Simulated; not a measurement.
**C12H12Ge: one molecule under many settings**

How do the results and run time of C12H12Ge respond when the settings are drawn wide?

Method: the settings change from run to run; program: unnamed code, Gaussian basis.

## 1. The geometry

The structure was relaxed beforehand with PBE0-D4 in a triple-zeta def2 set.

SMILES `c1cc[c]([GeH2][c]2ccccc2)cc1`, 25 atoms, charge 0, spin multiplicity 1.

Atoms are counted from 1 here; the program's logs count them from 0.

Bond lengths: C1–C2 1.387 Å, C1–C13 1.387 Å, C1–H14 1.084 Å, C2–C3 1.387 Å, C2–H15 1.084 Å, C3–C4 1.393 Å, C3–H16 1.086 Å, C4–Ge5 1.947 Å, C4–C12 1.393 Å, Ge5–C6 1.947 Å, Ge5–H17 1.541 Å, Ge5–H18 1.541 Å, C6–C7 1.393 Å, C6–C11 1.393 Å, C7–C8 1.387 Å, C7–H19 1.086 Å, C8–C9 1.387 Å, C8–H20 1.084 Å and more. Angles: C2–C1–C13 119.8°, C2–C1–H14 120.1°, C13–C1–H14 120.1°, C1–C2–C3 120.0°, C1–C2–H15 120.1°, C3–C2–H15 119.9°, C2–C3–C4 120.8°, C2–C3–H16 119.1°, C4–C3–H16 120.0°, C3–C4–Ge5 120.7°, C3–C4–C12 118.6°, Ge5–C4–C12 120.7°, C4–Ge5–C6 110.9°, C4–Ge5–H17 108.8°, C4–Ge5–H18 108.8°, C6–Ge5–H17 108.8°, C6–Ge5–H18 108.8°, H17–Ge5–H18 110.8° and more.

Geometry (Å):

```mol
C12H12Ge
  3D, bonds by distance, orders not assigned

 25 26  0  0  0  0  0  0  0  0999 V2000
    0.2808   -3.9162   -0.6839 C   0  0
   -0.6090   -3.1853   -1.4569 C   0  0
   -1.1335   -1.9959   -0.9730 C   0  0
   -0.7776   -1.5191    0.2868 C   0  0
   -1.4688    0.1806    0.9389 Ge  0  0
   -0.3096    1.6512    0.4046 C   0  0
    0.7615    2.0403    1.2061 C   0  0
    1.6141    3.0592    0.8074 C   0  0
    1.4050    3.7049   -0.4021 C   0  0
    0.3412    3.3298   -1.2091 C   0  0
   -0.5090    2.3105   -0.8064 C   0  0
    0.1150   -2.2652    1.0533 C   0  0
    0.6420   -3.4551    0.5732 C   0  0
    0.6902   -4.8470   -1.0599 H   0  0
   -0.8974   -3.5438   -2.4388 H   0  0
   -1.8328   -1.4376   -1.5878 H   0  0
   -1.5326    0.1318    2.4773 H   0  0
   -2.8691    0.4105    0.3394 H   0  0
    0.9350    1.5477    2.1580 H   0  0
    2.4423    3.3514    1.4434 H   0  0
    2.0695    4.5025   -0.7145 H   0  0
    0.1716    3.8341   -2.1539 H   0  0
   -1.3405    2.0316   -1.4464 H   0  0
    0.4032   -1.9198    2.0415 H   0  0
    1.3345   -4.0249    1.1828 H   0  0
  1  2  8  0
  2  3  8  0
  3  4  8  0
  4  5  8  0
  5  6  8  0
  6  7  8  0
  7  8  8  0
  8  9  8  0
  9 10  8  0
 10 11  8  0
  4 12  8  0
 12 13  8  0
  1 14  8  0
  2 15  8  0
  3 16  8  0
  5 17  8  0
  5 18  8  0
  7 19  8  0
  8 20  8  0
  9 21  8  0
 10 22  8  0
 11 23  8  0
 12 24  8  0
 13 25  8  0
  1 13  8  0
  6 11  8  0
M  END
```

## 2. rPW86-PBE/def2-mTZVP

Options: rVV10 dispersion, the search for lower states set to off.

in.yaml

```yaml
crystal:
  periodic: [false, false, false]
  atoms:
    - {symbol: C, position_ang: [0.280774, -3.916238, -0.683863]}
    - {symbol: C, position_ang: [-0.609029, -3.185335, -1.456918]}
    - {symbol: C, position_ang: [-1.133498, -1.995906, -0.972960]}
    - {symbol: C, position_ang: [-0.777556, -1.519144, 0.286773]}
    - {symbol: Ge, position_ang: [-1.468776, 0.180562, 0.938885]}
    - {symbol: C, position_ang: [-0.309567, 1.651201, 0.404615]}
    - {symbol: C, position_ang: [0.761457, 2.040303, 1.206139]}
    - {symbol: C, position_ang: [1.614073, 3.059167, 0.807421]}
    - {symbol: C, position_ang: [1.405034, 3.704851, -0.402117]}
    - {symbol: C, position_ang: [0.341236, 3.329816, -1.209064]}
    - {symbol: C, position_ang: [-0.508992, 2.310465, -0.806368]}
    - {symbol: C, position_ang: [0.115050, -2.265172, 1.053311]}
    - {symbol: C, position_ang: [0.642046, -3.455103, 0.573245]}
    - {symbol: H, position_ang: [0.690215, -4.847004, -1.059870]}
    - {symbol: H, position_ang: [-0.897352, -3.543762, -2.438850]}
    - {symbol: H, position_ang: [-1.832794, -1.437559, -1.587761]}
    - {symbol: H, position_ang: [-1.532610, 0.131801, 2.477310]}
    - {symbol: H, position_ang: [-2.869108, 0.410453, 0.339363]}
    - {symbol: H, position_ang: [0.935041, 1.547714, 2.157961]}
    - {symbol: H, position_ang: [2.442301, 3.351421, 1.443359]}
    - {symbol: H, position_ang: [2.069513, 4.502512, -0.714455]}
    - {symbol: H, position_ang: [0.171623, 3.834148, -2.153878]}
    - {symbol: H, position_ang: [-1.340498, 2.031647, -1.446367]}
    - {symbol: H, position_ang: [0.403219, -1.919809, 2.041451]}
    - {symbol: H, position_ang: [1.334497, -4.024927, 1.182840]}
basis:
  gaussian: {orbitals: def2-mTZVP}
hamiltonian: {xc: {name: rPW86-PBE}, dispersion: rvv10}
scf: {lower_state_search: off}
output: {forces: true}
```

On the command line:

```sh
$ dft run in.yaml --threads 11 --pin off --events-out ev --progress --plain --max-ram 174080MiB --backend cuda --devices 0, --max-vram 75GiB
```

What it wrote (excerpt; [...] marks lines left out):

```text
Functional definition: rPW86-PBE+rVV10
  name "rPW86-PBE+rVV10"
  cite "Murray, Lee & Langreth, J. Chem. Theory Comput. 5, 2754 (2009) doi:10.1021/ct900365q"
  cite "Perdew, Burke & Ernzerhof, Phys. Rev. Lett. 77, 3865 (1996) doi:10.1103/PhysRevLett.77.3865"
  cite "Vydrov & Van Voorhis, J. Chem. Phys. 133, 244103 (2010) doi:10.1063/1.3521275"
  cite "Sabatini, Gorni & de Gironcoli, Phys. Rev. B 87, 041108(R) (2013) doi:10.1103/PhysRevB.87.041108"
  parent "pbe"
[...]
3079 factors; their error is unknown
[...]
mean field -69201.04095488 eV, -2543.0913489417 hartree, gradient 4.2e-6 eV, S^2 0.000000; 0 other end points of the search recorded, 0 dependent functions left out
[...]
reference -69201.04113130 eV, -2543.0913554247 hartree; 58, 58 occupied and 242, 242 virtual orbitals, 3079 factors
Total energy: -69201.04113130 eV, -2543.0913554247 hartree
Atom 0 at     0.280774    -3.916238    -0.683863 Å, force     0.138859    -0.317805    -0.127789 eV/Å
Atom 1 at    -0.609029    -3.185335    -1.456918 Å, force    -0.089657    -0.117586    -0.327367 eV/Å
Atom 2 at    -1.133498    -1.995906    -0.972960 Å, force    -0.222904     0.176039    -0.206206 eV/Å
Atom 3 at    -0.777556    -1.519144     0.286773 Å, force    -0.074166     0.092170     0.058862 eV/Å
Atom 4 at    -1.468776     0.180562     0.938885 Å, force    -0.192890     0.023633     0.123401 eV/Å
[...]
Atom 10 at    -0.508992     2.310465    -0.806368 Å, force    -0.264438    -0.086401    -0.214321 eV/Å
Atom 11 at     0.115050    -2.265172     1.053311 Å, force     0.100813     0.106434     0.319023 eV/Å
Atom 12 at     0.642046    -3.455103     0.573245 Å, force     0.233945    -0.187275     0.197844 eV/Å
Atom 13 at     0.690215    -4.847004    -1.059870 Å, force     0.074503    -0.168912    -0.068327 eV/Å
Atom 14 at    -0.897352    -3.543762    -2.438850 Å, force    -0.053942    -0.066242    -0.180819 eV/Å
Atom 15 at    -1.832794    -1.437559    -1.587761 Å, force    -0.137140     0.101477    -0.124639 eV/Å
Atom 16 at    -1.532610     0.131801     2.477310 Å, force    -0.017468    -0.006243     0.238902 eV/Å
Atom 17 at    -2.869108     0.410453     0.339363 Å, force    -0.220689     0.035876    -0.086259 eV/Å
Atom 18 at     0.935041     1.547714     2.157961 Å, force     0.039160    -0.089044     0.187586 eV/Å
Atom 19 at     2.442301     3.351421     1.443359 Å, force     0.152099     0.054136     0.118008 eV/Å
Atom 20 at     2.069513     4.502512    -0.714455 Å, force     0.120504     0.144916    -0.056743 eV/Å
Atom 21 at     0.171623     3.834148    -2.153878 Å, force    -0.032034     0.093482    -0.173809 eV/Å
Atom 22 at    -1.340498     2.031647    -1.446367 Å, force    -0.160704    -0.046293    -0.128895 eV/Å
Atom 23 at     0.403219    -1.919809     2.041451 Å, force     0.059120     0.058750     0.193985 eV/Å
Atom 24 at     1.334497    -4.024927     1.182840 Å, force     0.126990    -0.105409     0.112855 eV/Å
Dipole moment:     0.157642    -0.019520    -0.101056 e Å
Checks for a lower state left out: stability, starts, cluster_reference, orbital_swaps, neighbouring_geometries, increment
```

Wall time 4.1 s (1 × H100 with 11 threads of AMD EPYC 7R13, shared host); peak host memory 0.94 GiB.

Largest force 0.370 eV/Å, dipole 0.90 D.

## 3. CAM-B3LYP/pcseg-2

Set apart from the defaults: a grid of angular degree 23, high accuracy, the search for lower states set to light.

Changes to in.yaml since step 2:

```diff
@@ -29,5 +29,6 @@
 basis:
-  gaussian: {orbitals: def2-mTZVP}
-hamiltonian: {xc: {name: rPW86-PBE}, dispersion: rvv10}
-scf: {lower_state_search: off}
+  gaussian: {orbitals: pcseg-2, final_grid: {core_spheres: 8, valence_spheres: 7, degree: 23}}
+hamiltonian: {xc: {name: CAM-B3LYP}}
+accuracy: high
+scf: {lower_state_search: light}
 output: {forces: true}
```

The command is unchanged.

What it wrote (excerpt; [...] marks lines left out):

```text
Functional definition: CAM-B3LYP
  name "CAM-B3LYP"
  cite "Yanai, Tew & Handy, Chem. Phys. Lett. 393, 51 (2004) doi:10.1016/j.cplett.2004.06.011"
  cite "Iikura, Tsuneda, Yanai & Hirao, J. Chem. Phys. 115, 3540 (2001) doi:10.1063/1.1383587"
  cite "Becke, Phys. Rev. A 38, 3098 (1988) doi:10.1103/PhysRevA.38.3098"
  cite "Lee, Yang & Parr, Phys. Rev. B 37, 785 (1988) doi:10.1103/PhysRevB.37.785"
  cite "Vosko, Wilk & Nusair, Can. J. Phys. 58, 1200 (1980) doi:10.1139/p80-159"
[...]
  # Exact exchange under (alpha + beta erf(omega r))/r, Becke's under what is left of 1/r.
[...]
10597 factors; integrals over basis functions are off by at most 9.1e-8 eV
1164 factors; integrals over basis functions are off by at most 2.0e-9 eV
[...]
Atom 15 at    -1.832794    -1.437559    -1.587761 Å, force     0.069369    -0.062428     0.057749 eV/Å
Atom 16 at    -1.532610     0.131801     2.477310 Å, force     0.000444     0.004915    -0.122794 eV/Å
Atom 17 at    -2.869108     0.410453     0.339363 Å, force     0.109710    -0.018356     0.052080 eV/Å
Atom 18 at     0.935041     1.547714     2.157961 Å, force    -0.013080     0.055499    -0.093726 eV/Å
Atom 19 at     2.442301     3.351421     1.443359 Å, force    -0.079519    -0.026477    -0.063135 eV/Å
Atom 20 at     2.069513     4.502512    -0.714455 Å, force    -0.064753    -0.076605     0.030397 eV/Å
Atom 21 at     0.171623     3.834148    -2.153878 Å, force     0.018489    -0.047114     0.091983 eV/Å
Atom 22 at    -1.340498     2.031647    -1.446367 Å, force     0.084552     0.034753     0.060833 eV/Å
Atom 23 at     0.403219    -1.919809     2.041451 Å, force    -0.026584    -0.041782    -0.097990 eV/Å
Atom 24 at     1.334497    -4.024927     1.182840 Å, force    -0.066911     0.053182    -0.061010 eV/Å
Dipole moment:     0.134232    -0.016619    -0.086041 e Å
```

Run time: 17 s. Hardware: 1 × H100 with 11 threads of AMD EPYC 7R13, shared host; peak host memory 2.8 GiB.

Largest force 0.163 eV/Å, dipole 0.77 D.

## 4. PBEsol/cc-pVTZ-DK

Set apart from the defaults: atoms shaken by 0.03 Å, D3(BJ) dispersion, the search for lower states set to off.

in.yaml

```yaml
crystal:
  periodic: [false, false, false]
  atoms:
    - {symbol: C, position_ang: [0.265243, -3.911511, -0.687166]}
    - {symbol: C, position_ang: [-0.607370, -3.168494, -1.456713]}
    - {symbol: C, position_ang: [-1.152789, -2.010041, -1.014274]}
    - {symbol: C, position_ang: [-0.813785, -1.505755, 0.260169]}
    - {symbol: Ge, position_ang: [-1.526516, 0.141080, 0.907374]}
    - {symbol: C, position_ang: [-0.323343, 1.674895, 0.391471]}
    - {symbol: C, position_ang: [0.739139, 2.037630, 1.197659]}
    - {symbol: C, position_ang: [1.509089, 3.105742, 0.766067]}
    - {symbol: C, position_ang: [1.395757, 3.692082, -0.416531]}
    - {symbol: C, position_ang: [0.304647, 3.297465, -1.226431]}
    - {symbol: C, position_ang: [-0.442462, 2.333378, -0.802926]}
    - {symbol: C, position_ang: [0.090469, -2.294131, 1.081908]}
    - {symbol: C, position_ang: [0.646972, -3.433302, 0.578153]}
    - {symbol: H, position_ang: [0.675867, -4.871666, -1.059724]}
    - {symbol: H, position_ang: [-0.903134, -3.538230, -2.453918]}
    - {symbol: H, position_ang: [-1.831351, -1.435107, -1.604666]}
    - {symbol: H, position_ang: [-1.518219, 0.155935, 2.492299]}
    - {symbol: H, position_ang: [-2.886806, 0.423276, 0.350543]}
    - {symbol: H, position_ang: [0.927312, 1.560929, 2.140696]}
    - {symbol: H, position_ang: [2.432299, 3.322147, 1.420627]}
    - {symbol: H, position_ang: [2.046743, 4.490280, -0.702828]}
    - {symbol: H, position_ang: [0.164365, 3.793197, -2.171341]}
    - {symbol: H, position_ang: [-1.325962, 2.030481, -1.393764]}
    - {symbol: H, position_ang: [0.409087, -1.914247, 2.056567]}
    - {symbol: H, position_ang: [1.385253, -3.988276, 1.140189]}
basis:
  gaussian: {orbitals: cc-pVTZ-DK}
hamiltonian: {xc: {name: PBEsol}, dispersion: d3bj}
scf: {lower_state_search: off}
output: {forces: true}
```

Launched as before.

What it wrote (excerpt; [...] marks lines left out):

```text
Functional definition: PBEsol
  name "PBEsol"
  cite "Perdew et al., Phys. Rev. Lett. 100, 136406 (2008) doi:10.1103/PhysRevLett.100.136406"
  cite "Perdew, Burke & Ernzerhof, Phys. Rev. Lett. 77, 3865 (1996) doi:10.1103/PhysRevLett.77.3865"
  parent pbesol
[...]
3073 factors; their error is unknown
[...]
mean field -69638.13973623 eV, -2559.1544328802 hartree, gradient 4.3e-6 eV, S^2 0.000000; 0 other end points of the search recorded, 0 dependent functions left out
[...]
reference -69638.13979818 eV, -2559.1544351566 hartree; 58, 58 occupied and 513, 513 virtual orbitals, 3073 factors
Total energy: -69638.51076717 eV, -2559.1680680154 hartree
Relativity: scalar
Atom 0 at     0.265243    -3.911511    -0.687166 Å, force     0.611755    -0.322492     0.387499 eV/Å
Atom 1 at    -0.607370    -3.168494    -1.456713 Å, force     0.019340    -1.606644    -1.401319 eV/Å
[...]
Atom 17 at    -2.886806     0.423276     0.350543 Å, force    -0.667720     0.064087    -0.270945 eV/Å
Atom 18 at     0.927312     1.560929     2.140696 Å, force     0.172405    -0.282361     0.644386 eV/Å
Atom 19 at     2.432299     3.322147     1.420627 Å, force    -1.231959     0.084288    -0.764644 eV/Å
Atom 20 at     2.046743     4.490280    -0.702828 Å, force     0.539885     0.582853    -0.332384 eV/Å
Atom 21 at     0.164365     3.793197    -2.171341 Å, force    -0.236273     0.188103    -0.576968 eV/Å
Atom 22 at    -1.325962     2.030481    -1.393764 Å, force     0.188397     0.107403    -0.219092 eV/Å
Atom 23 at     0.409087    -1.914247     2.056567 Å, force    -0.125216     0.020216     0.094156 eV/Å
Atom 24 at     1.385253    -3.988276     1.140189 Å, force     0.227397    -0.249517     0.358990 eV/Å
Dipole moment:     0.114485    -0.121348    -0.123054 e Å
Checks for a lower state left out: stability, starts, cluster_reference, orbital_swaps, neighbouring_geometries, increment
```

Run time: 5.5 s. Hardware: 1 × H100 with 11 threads of AMD EPYC 7R13, shared host; peak host memory 1.2 GiB.

Largest force 5.886 eV/Å, dipole 1.00 D.

## 5. PBE0-DH/aug-cc-pVTZ

This run has unrestricted orbitals.

in.yaml

```yaml
crystal:
  periodic: [false, false, false]
  atoms:
    - {symbol: C, position_ang: [0.280774, -3.916238, -0.683863]}
    - {symbol: C, position_ang: [-0.609029, -3.185335, -1.456918]}
    - {symbol: C, position_ang: [-1.133498, -1.995906, -0.972960]}
    - {symbol: C, position_ang: [-0.777556, -1.519144, 0.286773]}
    - {symbol: Ge, position_ang: [-1.468776, 0.180562, 0.938885]}
    - {symbol: C, position_ang: [-0.309567, 1.651201, 0.404615]}
    - {symbol: C, position_ang: [0.761457, 2.040303, 1.206139]}
    - {symbol: C, position_ang: [1.614073, 3.059167, 0.807421]}
    - {symbol: C, position_ang: [1.405034, 3.704851, -0.402117]}
    - {symbol: C, position_ang: [0.341236, 3.329816, -1.209064]}
    - {symbol: C, position_ang: [-0.508992, 2.310465, -0.806368]}
    - {symbol: C, position_ang: [0.115050, -2.265172, 1.053311]}
    - {symbol: C, position_ang: [0.642046, -3.455103, 0.573245]}
    - {symbol: H, position_ang: [0.690215, -4.847004, -1.059870]}
    - {symbol: H, position_ang: [-0.897352, -3.543762, -2.438850]}
    - {symbol: H, position_ang: [-1.832794, -1.437559, -1.587761]}
    - {symbol: H, position_ang: [-1.532610, 0.131801, 2.477310]}
    - {symbol: H, position_ang: [-2.869108, 0.410453, 0.339363]}
    - {symbol: H, position_ang: [0.935041, 1.547714, 2.157961]}
    - {symbol: H, position_ang: [2.442301, 3.351421, 1.443359]}
    - {symbol: H, position_ang: [2.069513, 4.502512, -0.714455]}
    - {symbol: H, position_ang: [0.171623, 3.834148, -2.153878]}
    - {symbol: H, position_ang: [-1.340498, 2.031647, -1.446367]}
    - {symbol: H, position_ang: [0.403219, -1.919809, 2.041451]}
    - {symbol: H, position_ang: [1.334497, -4.024927, 1.182840]}
basis:
  gaussian: {orbitals: aug-cc-pVTZ}
magnetization: {spin_polarized: true, initial_magnetization: 0}
hamiltonian: {xc: {name: PBE0-DH}}
output: {forces: true}
```

The command is unchanged.

What it wrote (excerpt; [...] marks lines left out):

```text
Functional definition: PBE0-DH
  name "PBE0-DH"
  cite "Brémond & Adamo, J. Chem. Phys. 135, 024106 (2011) doi:10.1063/1.3604569"
  cite "Perdew, Burke & Ernzerhof, Phys. Rev. Lett. 77, 3865 (1996) doi:10.1103/PhysRevLett.77.3865"
[...]
5140 factors; integrals over basis functions are off by at most 1.2e-3 eV
[...]
mean field -69129.25840540 eV, -2540.4533889042 hartree, gradient 5.9e-6 eV, S^2 0.000000; 4 other end points of the search recorded, 0 dependent functions left out
21 core orbitals not correlated: weight in the atoms' cores, before any rotation towards them, 1.000 or more for the frozen orbitals, at most 0.000 for the correlated occupied ones
reference -69129.25846031 eV, -2540.4533909222 hartree; 37, 37 occupied and 829, 829 virtual orbitals, 5140 factors
second order -71.76811128 eV of doubles, -0.00000000 eV of singles
[...]
Atom 15 at    -1.832794    -1.437559    -1.587761 Å, force     0.088976    -0.073926     0.080225 eV/Å
Atom 16 at    -1.532610     0.131801     2.477310 Å, force     0.010034     0.004477    -0.150063 eV/Å
Atom 17 at    -2.869108     0.410453     0.339363 Å, force     0.138226    -0.022638     0.054938 eV/Å
Atom 18 at     0.935041     1.547714     2.157961 Å, force    -0.023333     0.065839    -0.122175 eV/Å
Atom 19 at     2.442301     3.351421     1.443359 Å, force    -0.111116    -0.038382    -0.088541 eV/Å
Atom 20 at     2.069513     4.502512    -0.714455 Å, force    -0.090895    -0.107602     0.042789 eV/Å
Atom 21 at     0.171623     3.834148    -2.153878 Å, force     0.025857    -0.067246     0.128367 eV/Å
Atom 22 at    -1.340498     2.031647    -1.446367 Å, force     0.106551     0.038218     0.083667 eV/Å
Atom 23 at     0.403219    -1.919809     2.041451 Å, force    -0.038775    -0.046448    -0.127083 eV/Å
Atom 24 at     1.334497    -4.024927     1.182840 Å, force    -0.093102     0.075644    -0.085323 eV/Å
Dipole moment:     0.139537    -0.017275    -0.089444 e Å
```

Wall time 36 s (1 × H100 with 11 threads of AMD EPYC 7R13, shared host); peak host memory 19 GiB.

Largest force 0.150 eV/Å, dipole 0.80 D, ⟨S²⟩ 0.000.

## 6. PBE-QIDH/aug-pcseg-2

This run has charge +1, multiplicity 2.

Changes to in.yaml since step 5:

```diff
@@ -29,5 +29,6 @@
 basis:
-  gaussian: {orbitals: aug-cc-pVTZ}
-magnetization: {spin_polarized: true, initial_magnetization: 0}
-hamiltonian: {xc: {name: PBE0-DH}}
+  gaussian: {orbitals: aug-pcseg-2}
+total_charge: 1
+magnetization: {spin_polarized: true, initial_magnetization: 1}
+hamiltonian: {xc: {name: PBE-QIDH}}
 output: {forces: true}
```

Same command.

What it wrote (excerpt; [...] marks lines left out):

```text
Functional definition: PBE-QIDH
  name "PBE-QIDH"
  cite "Brémond, Sancho-García, Pérez-Jiménez & Adamo, J. Chem. Phys. 141, 031101 (2014) doi:10.1063/1.4890314"
  cite "Perdew, Burke & Ernzerhof, Phys. Rev. Lett. 77, 3865 (1996) doi:10.1103/PhysRevLett.77.3865"
[...]
5366 factors; integrals over basis functions are off by at most 1.6e-3 eV
[...]
mean field -69098.41043546 eV, -2539.3197469184 hartree, gradient 2.1e-6 eV, S^2 0.803567; 8 other end points of the search recorded, 10 dependent functions left out
21 core orbitals not correlated: weight in the atoms' cores, before any rotation towards them, 1.000 or more for the frozen orbitals, at most 0.000 for the correlated occupied ones
reference -69098.41046426 eV, -2539.3197479768 hartree; 37, 36 occupied and 819, 820 virtual orbitals, 5366 factors
second order -62.81812404 eV of doubles, -0.00000000 eV of singles
[...]
Atom 15 at    -1.832794    -1.437559    -1.587761 Å, force     0.230092    -0.122606     0.126385 eV/Å
Atom 16 at    -1.532610     0.131801     2.477310 Å, force     0.127291    -0.182401    -0.334976 eV/Å
Atom 17 at    -2.869108     0.410453     0.339363 Å, force     0.353767    -0.220106     0.015983 eV/Å
Atom 18 at     0.935041     1.547714     2.157961 Å, force     0.010514     0.102657    -0.179578 eV/Å
Atom 19 at     2.442301     3.351421     1.443359 Å, force    -0.212123    -0.058894    -0.098999 eV/Å
Atom 20 at     2.069513     4.502512    -0.714455 Å, force    -0.115834    -0.192389     0.047560 eV/Å
Atom 21 at     0.171623     3.834148    -2.153878 Å, force    -0.011631    -0.102661     0.219076 eV/Å
Atom 22 at    -1.340498     2.031647    -1.446367 Å, force     0.183196     0.061106     0.085492 eV/Å
Atom 23 at     0.403219    -1.919809     2.041451 Å, force    -0.017335    -0.058170    -0.225136 eV/Å
Atom 24 at     1.334497    -4.024927     1.182840 Å, force    -0.222016     0.133960    -0.124309 eV/Å
Dipole moment:     0.296291    -1.378326    -0.371043 e Å
```

It took 89 s on 1 × H100 with 11 threads of AMD EPYC 7R13, shared host; peak host memory 21 GiB.

Largest force 4.386 eV/Å, ⟨S²⟩ 0.804.

## 7. r2SCAN50/x2c-TZVPPall

Options: multiplicity 3, D4 dispersion.

Changes to in.yaml since step 6:

```diff
@@ -29,6 +29,4 @@
 basis:
-  gaussian: {orbitals: aug-pcseg-2}
-total_charge: 1
-magnetization: {spin_polarized: true, initial_magnetization: 1}
-hamiltonian: {xc: {name: PBE-QIDH}}
-output: {forces: true}
+  gaussian: {orbitals: x2c-TZVPPall}
+magnetization: {spin_polarized: true, initial_magnetization: 2}
+hamiltonian: {xc: {name: r2SCAN50}, dispersion: d4}
```

Launched as before.

What it wrote (excerpt; [...] marks lines left out):

```text
Functional definition: r2SCAN50
  name "r2SCAN50"
  cite "Bursch, Neugebauer, Ehlert & Grimme, J. Chem. Phys. 156, 134105 (2022) doi:10.1063/5.0086040"
  cite "Furness, Kaplan, Ning, Perdew & Sun, J. Phys. Chem. Lett. 11, 8208 (2020) doi:10.1021/acs.jpclett.0c02405"
  cite "Furness, Kaplan, Ning, Perdew & Sun, J. Phys. Chem. Lett. 11, 9248 (2020) doi:10.1021/acs.jpclett.0c03077"
  parent r2scan
[...]
3811 factors; their error is unknown
[...]
mean field -69744.23324636 eV, -2563.0532974644 hartree, gradient 1.4e-5 eV, S^2 2.158574; 4 other end points of the search recorded, 0 dependent functions left out
reference -69744.23325920 eV, -2563.0532979362 hartree; 59, 57 occupied and 529, 531 virtual orbitals, 3811 factors
Total energy: -69744.53449399 eV, -2563.0643681108 hartree
Relativity: scalar
```

It took 13 s on 1 × H100 with 11 threads of AMD EPYC 7R13, shared host; peak host memory 1.6 GiB.

⟨S²⟩ 2.159. The spin excess of 0.16 shows a contaminated determinant.

[end of part 1 of 2]
